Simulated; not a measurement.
# HgTe: stress in a strained cell

Aim: deform HgTe (zz strain of -2 %) and compute stress, forces and field gradients with LAPW, PAW and all-electron datasets made for the crystal.

Program: an electronic-structure code. Level of theory: DFT PBEsol, scalar-relativistic. These are calculated values, not measurements.

## Step 1: The structure to begin with

Symmetry: Fm-3m, No. 225, cubic system. The conventional cell has a = 5.843 Å, b = 5.843 Å, c = 5.843 Å, α = 90.00°, β = 90.00°, γ = 90.00°. Around Hg (site symmetry m-3m) lie 6 Te at 2.92 Å. Te (site symmetry m-3m) is surrounded by 6 Hg at 2.92 Å.

Coordinates:

```xyz
2
Lattice="0.0000 2.9215 2.9215 2.9215 0.0000 2.9215 2.9215 2.9215 0.0000" Properties=species:S:1:pos:R:3 pbc="T T T"
Hg    0.0000    0.0000    0.0000
Te    2.9215    2.9215    2.9215
```

Atoms are numbered in the order of the input: Hg1, Te2.

## Step 2: The deformed structure

Space group Fm-3m before, I4/mmm after.

## Step 3: LAPW, all electrons

input.yaml reads:

```yaml
crystal:
  lattice:
    - [0.0, 2.9215, 2.86307]
    - [2.9215, 0.0, 2.86307]
    - [2.9215, 2.9215, 0.0]
  atoms:
    - { symbol: Hg, position: [0.0, 0.0, 0.0] }
    - { symbol: Te, position: [0.5, 0.5, 0.5] }
kpoints:
  mp_grid: { grid: [12, 12, 12] }
  band_path:
    path:
      - [0.0, 0.0, 0.0]
      - [0.0, 0.5, 0.5]
      - [0.25, 0.75, 0.5]
      - [0.0, 0.5, 0.0]
      - [0.0, 0.0, 0.0]
      - [0.5, 0.5, 0.0]
      - [0.3801541025, 0.6198458975, 0.0]
      - [-0.3801541025, 0.3801541025, 0.0]
      - [0.0, 0.0, 0.0]
    npoints: 5
scf:
  occupations: { method: fermi_dirac, width: 0.08 }
hamiltonian:
  xc: pbesol
  pseudopotentials: { kind: all_electron, lapw: { basis_error: 0.001 } }
output:
  forces: true
  stress: true
  eigenvalues: true
```

Started as:

```console
> dft run input.yaml --threads 1 --pin off --max-ram 3072MiB --backend cpu --events-out ev --progress --plain --runs-dir out
```

The log of the run, shortened:

```text
LAPW: plane waves up to 8.011 Å⁻¹, error target 1.0e-3 eV per atom; small_component_spin mean_spin; Te in spheres of 1.410 Å, 24 of its electrons in bands, Dirac shells []; Hg in spheres of 1.453 Å, 44 of its electrons in bands, Dirac shells []
[...]
Pseudopotentials: kind: all_electron
Pseudopotential: Hg, LAPW, valence charge 44, Koelling and Harmon's equation, gaussian nucleus
Pseudopotential: Te, LAPW, valence charge 24, Koelling and Harmon's equation, gaussian nucleus
Functional definition: PBEsol
[...]
Crystal: 2 atoms, lattice volume = 48.874 Å³
Basis set: ecut = 244.4851421211905 eV, 411 PW (Γ), exchange–correlation at level 2
Bands: 41, of which v1, the nominal top of the filled ones, is band 34 counted from 1 (33 counted from 0)
Symmetry: 16 space group operations
Space group: I4/mmm (ITA 139), of the structure as read, at distance tolerance 3.7e-5 Å
k-points: 163 of 1728
[...]
SCF iter   1: F=—  HF=-718490.625197 eV  |F-HF|=—  |Δ(HF+E_count)|=         —  Δρ=1.95e-2  dr2=3.25e-1  ethr=4.77e-4  ⟨swp⟩=2.6  Hψ=40474  notcnv=0
[...]
SCF iter   7: F=-718490.384848 eV  HF=-718490.384848 eV  |F-HF|=3.05e-8  |Δ(HF+E_count)|=   1.87e-6  Δρ=6.05e-6  dr2=1.14e-8  ethr=3.33e-10  ⟨swp⟩=2.7  Hψ=19704  notcnv=0
[...]
NSCF: frozen V_eff on 41 k-points
SCF converged after 7 iterations
Free energy (F): -718490.384848 eV
[...]
E sigma→0 (E₀):  -718490.373371 eV
Entropy (-TS):   -0.022955 eV (-11.477 meV/atom)
Fermi energy:    16.714567 eV
[...]
--- Forces (eV/Å), atoms counted from 1 ---
  atom   1  Hg    -0.00000000     0.00000000     0.00000000
  atom   2  Te     0.00000000     0.00000000    -0.00000000
[...]
--- Stress (GPa, compression-positive) ---
        7.231637       0.000000       0.000000
        0.000000       7.231637      -0.000000
        0.000000      -0.000000       9.626973
  P = ⅓ Tr σ = 8.0301 GPa (80.301 kbar)
--- Band table (eV; the first three rows and the last of 163) ---
[...]
```

Run time: 75 s. Hardware: 1 thread of Arm Neoverse V1, shared host; peak memory 0.78 GiB.

Result: pressure 8.03 GPa; no gap.

## Step 4: Frozen-core PAW

input.yaml reads:

```yaml
crystal:
  lattice:
    - [0.0, 2.9215, 2.86307]
    - [2.9215, 0.0, 2.86307]
    - [2.9215, 2.9215, 0.0]
  atoms:
    - { symbol: Hg, position: [0.0, 0.0, 0.0] }
    - { symbol: Te, position: [0.5, 0.5, 0.5] }
kpoints:
  mp_grid: { grid: [12, 12, 12] }
scf:
  occupations: { method: fermi_dirac, width: 0.08 }
hamiltonian:
  xc: pbesol
  pseudopotentials: { kind: paw }
output:
  forces: true
  stress: true
  eigenvalues: true
  efg: { contact_densities: true }
```

Started as:

```console
> dft run input.yaml --threads 1 --pin off --max-ram 3072MiB --backend cpu --events-out ev --progress --plain --runs-dir out
```

The log of the run, shortened:

```text
Te, Hg: output.efg is read without spin–orbit coupling, which moves field gradients at and beside such atoms by some per cent and up to a factor of two; PAW files take it under magnetization.noncollinear and magnetization.spin_orbit
[...]
Pseudopotentials: kind: paw
Pseudopotential: Hg, paw, valence charge 20, recommended cutoff 420 eV (normal)
Pseudopotential: Te, paw, valence charge 16, recommended cutoff 420 eV (normal)
[... 1 set-up line as earlier in the session ...]
[...]
Crystal: 2 atoms, lattice volume = 48.874 Å³
Basis set: ecut = 420 eV, 941 PW (Γ), exchange–correlation on 60×60×60 points (8 copies of the dense FFT grid, shifted against one another)
Bands: 22, of which v1, the nominal top of the filled ones, is band 18 counted from 1 (17 counted from 0)
[... 2 set-up lines as earlier in the session ...]
k-points: 163 of 1728
[...]
Free energy (F): -20569.533967 eV
[...]
E sigma→0 (E₀):  -20569.522490 eV
Entropy (-TS):   -0.022955 eV (-11.478 meV/atom)
Fermi energy:    13.806884 eV
[...]
--- Forces (eV/Å), atoms counted from 1 ---
  atom   1  Hg     0.00000000     0.00000000     0.00000000
  atom   2  Te     0.00000000     0.00000000    -0.00000000
[...]
--- Stress (GPa, compression-positive) ---
        7.221246       0.000000       0.000000
        0.000000       7.221246       0.000000
        0.000000       0.000000       9.621484
  P = ⅓ Tr σ = 8.0213 GPa (80.213 kbar)
--- PAW observables at the nuclei: V_zz in 10²¹ V/m², potentials from the cell's mean, atoms counted from 1 ---
  atom   1  Hg V_zz =    -2.233336   η = 0.0000   by run symmetry: allowed
            electrostatic potential = -16794.339131 V   contact ρ = 14111683.786309 e/Å³
  atom   2  Te V_zz =    +3.739307   η = 0.0000   by run symmetry: allowed
            electrostatic potential = -8653.362930 V   contact ρ = 1466676.859967 e/Å³
--- Band table (eV; the first three rows and the last of 163) ---
[... band rows left out ...]
[...]
```

It took 11 s on 1 thread of Arm Neoverse V1, shared host; peak memory 0.48 GiB.

Result: pressure 8.02 GPa; no gap; Vzz Hg1 -2.23 (η = 0.00), Te2 3.74 (η = 0.00) (10²¹ V/m²).

## Step 5: All-electron PAW on datasets made for the crystal

input.yaml, as its differences from that of step 4:

```diff
@@ -14,3 +14,3 @@
   xc: pbesol
-  pseudopotentials: { kind: paw }
+  pseudopotentials: { kind: all_electron, datasets: crystal }
 output:
```

Started as:

```console
> dft run input.yaml --threads 1 --pin off --max-ram 3072MiB --backend cpu --events-out ev --progress --plain --runs-dir out
```

The log of the run, shortened:

```text
[...]
Te, Hg: output.efg is read without spin–orbit coupling, which moves field gradients at and beside such atoms by some per cent and up to a factor of two; PAW files take it under magnetization.noncollinear and magnetization.spin_orbit
[...]
[... 1 set-up line as earlier in the session ...]
Pseudopotential: Hg, paw, valence charge 20, recommended cutoff 260 eV (normal), Koelling and Harmon's equation, gaussian nucleus
Pseudopotential: Te, paw, valence charge 16, recommended cutoff 260 eV (normal), Koelling and Harmon's equation, gaussian nucleus
[... 1 set-up line as earlier in the session ...]
[...]
Crystal: 2 atoms, lattice volume = 48.874 Å³
Basis set: ecut = 260 eV, 459 PW (Γ), exchange–correlation on 48×48×48 points (8 copies of the dense FFT grid, shifted against one another)
Bands: 13, of which v1, the nominal top of the filled ones, is band 9 counted from 1 (8 counted from 0)
[...]
  atom   1  Hg     0.00000000     0.00000000     0.00000000
  atom   2  Te     0.00000000     0.00000000     0.00000000
[...]
--- Stress (GPa, compression-positive) ---
        7.230971       0.000000       0.000000
        0.000000       7.230971       0.000000
        0.000000       0.000000       9.626517
  P = ⅓ Tr σ = 8.0295 GPa (80.295 kbar)
  It holds what live shells' own plane waves past their cutoff add
--- PAW observables at the nuclei: V_zz in 10²¹ V/m², potentials from the cell's mean, atoms counted from 1 ---
  atom   1  Hg V_zz =    -2.190057   η = -0.0000   by run symmetry: allowed
            electrostatic potential = -16791.210129 V   contact ρ = 14102711.360159 e/Å³
  atom   2  Te V_zz =    +3.682776   η = 0.0000   by run symmetry: allowed
            electrostatic potential = -8651.369205 V   contact ρ = 1466502.856906 e/Å³
--- Band table (eV; the first three rows and the last of 163) ---
  k-point 0: bands = ["3.4987", "9.4014", "9.4393", "9.4614", "9.4614", "9.5223", "15.6655", "15.8254", "15.8254", "16.4435", "24.2981"]
[...]
```

Wall time 20 s (1 thread of Arm Neoverse V1, shared host); peak memory 0.64 GiB.

Read from it: pressure 8.03 GPa; no gap; Vzz Hg1 -2.19 (η = 0.00), Te2 3.68 (η = 0.00) (10²¹ V/m²).

## Step 6: Side by side

Stress (GPa, compression positive):

```csv
method,xx,yy,zz,yz,xz,xy
LAPW,7.23,7.23,9.63,0.00,0.00,0.00
PAW,7.22,7.22,9.62,0.00,0.00,0.00
crystal datasets,7.23,7.23,9.63,0.00,0.00,0.00
```

| method | pressure (GPa) | Vzz Hg1 (10²¹ V/m²) | Vzz Te2 (10²¹ V/m²) | SCF cycles, all passes |
| --- | --- | --- | --- | --- |
| LAPW | 8.03 | – | – | 7 |
| PAW | 8.02 | -2.23 | 3.74 | 6 |
| crystal datasets | 8.03 | -2.19 | 3.68 | 8 |

## Step 7: Outcome

| quantity | value |
| --- | --- |
| pressure | LAPW 8.03, PAW 8.02, crystal datasets 8.03 GPa |
| largest shear or deviatoric stress (LAPW) | 1.60 GPa |

What this shows: The largest part of the stress beyond the pressure is 1.60 GPa in size, in the zz component; the atoms are carried along and not relaxed. No run of the undeformed cell stands beside it, so the pressure holds what the given cell had before the change. PAW: stress within 0.01 GPa of LAPW. Crystal datasets: stress within 0.01 GPa of LAPW. Spin-orbit coupling is left out, though the cell holds Hg; in elements this heavy it can shift bands and gaps by tenths of an eV.
